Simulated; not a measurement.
**MoHO+ (triplet): inputs that go wrong**

2 inputs are run for MoHO+ (triplet) as typed; the log has to tell whether the result can be used and what must change.

Method: the settings change from run to run; program: unnamed code, Gaussian basis.

15 further runs of the same task are left out: 7 that didn't finish, 8 set aside as unsound or not needed. Runs told in other sessions of the task aren't counted.

### Step 1. What is computed

The geometry is a PBE0/def2-TZVP stationary point (not a proven minimum) of the parent state, kept for this charge and spin. No spin-orbit coupling is included. Elements past krypton take def2 core potentials.

3 atoms, charge 1, spin multiplicity 3.

Atoms are counted from 1 here; the program's logs count them from 0.

Bond lengths: Mo1–O2 1.645 Å, Mo1–H3 1.722 Å. Angles: O2–Mo1–H3 112.1°.

### Step 2. Try 1

in.yaml

```yaml
crystal:
  periodic: [false, false, false]
  atoms:
    - {symbol: Mo, position_ang: [0.000000, -0.033589, 0.225249]}
    - {symbol: O, position_ang: [0.000000, 0.106921, -1.414198]}
    - {symbol: H, position_ang: [0.000000, 1.499931, 1.007894]}
basis:
  gaussian: {orbitals: def2-SVP}
total_charge: 1
magnetization: {spin_polarized: false, initial_magnetization: 2}
correlation: {method: fic_mrcisd_q, electrons: all}
accuracy: high
scf: {lower_state_search: off}
```

Command:

```sh
$ dft run in.yaml --threads 1 --pin off --events-out ev --progress --plain --max-ram 2393MiB
```

The program printed:

```text
Error: this correlation method needs an active space: name one as the reference
```

It took 0.03 s on 1 thread of Arm Neoverse V1, shared host.

What is wrong: The run was refused. This method needs an active space and has none. To mend it, add an active_space block.

### Step 3. Try 2

in.yaml

```yaml
crystal:
  periodic: [false, false, false]
  atoms:
    - {symbol: Mo, position_ang: [0.000000, -0.017775, 0.119202]}
    - {symbol: O, position_ang: [0.000000, 0.056583, -0.748394]}
    - {symbol: H, position_ang: [0.000000, 0.793763, 0.533378]}
basis:
  gaussian: {orbitals: def2-mTZVP}
total_charge: 1
magnetization: {spin_polarized: true, initial_magnetization: 2}
correlation: {method: ccsd_t, electrons: outside_noble_gas}
```

Same command.

The program printed (excerpt; [...] marks lines left out):

```text
Functional definition: HF
  name "HF"
  cite "Fock, Z. Phys. 61, 126 (1930) doi:10.1007/BF01340294"
  parent pbe
[...]
627 factors; integrals over basis functions are off by at most 3.4e-4 eV
[...]
mean field -3780.52499305 eV, -138.9317309627 hartree, gradient 2.3e-6 eV, S^2 2.004591; 3 other end points of the search recorded, 0 dependent functions left out
determinant -3780.52499305 eV, -138.9317309627 hartree, with singles and doubles -3786.57101886 eV, -139.1539183133 hartree
determinant -3778.39175711 eV, -138.8533359880 hartree, with singles and doubles -3784.35377012 eV, -139.0724359248 hartree
determinant -3777.82244843 eV, -138.8324142798 hartree, with singles and doubles -3783.92219288 eV, -139.0565757539 hartree
determinant -3777.44295135 eV, -138.8184680193 hartree, with singles and doubles -3783.53178991 eV, -139.0422287091 hartree
5 core orbitals not correlated: weight in the atoms' cores, before any rotation towards them, 0.846 or more for the frozen orbitals, at most 0.148 for the correlated occupied ones
reference -3780.52499305 eV, -138.9317309627 hartree; 7, 5 occupied and 48, 50 virtual orbitals, 627 factors
second order -5.91386341 eV of doubles, -0.00000000 eV of singles
cycle   1  -6.04379691 eV  change   -2.0e-1 eV  update   1.7e-2
[...]
cycle   9  -6.05939153 eV  change   -1.1e-6 eV  update   6.0e-6
perturbative correction -0.10434198 eV, -0.0038344970 hartree
Total energy: -3786.68872656 eV, -139.1582439913 hartree
```

Wall time 4 s (1 thread of Arm Neoverse V1, shared host).

**Diagnosis.** The run converged, which proves nothing about the input. The coordinates are scaled by the bohr-ångström factor. The shortest distance is 0.87 Å, against 1.65 Å in the geometry of step 1. Its energy belongs to another geometry. To mend it, restore the coordinates in ångström.

### Step 4. Summary

```csv
try,level,ended,cause,time
1,'fic_mrcisd_q'/def2-SVP,refused,this method needs an active space and has none,0.03 s
2,CCSD(T) on UHF/def2-mTZVP,converged,the coordinates are scaled by the bohr-ångström factor,4 s
```

1 refused, 1 converged. The input that converges on a wrong geometry or spin is the dangerous one: no error points at it, so geometry and ⟨S²⟩ have to be checked.
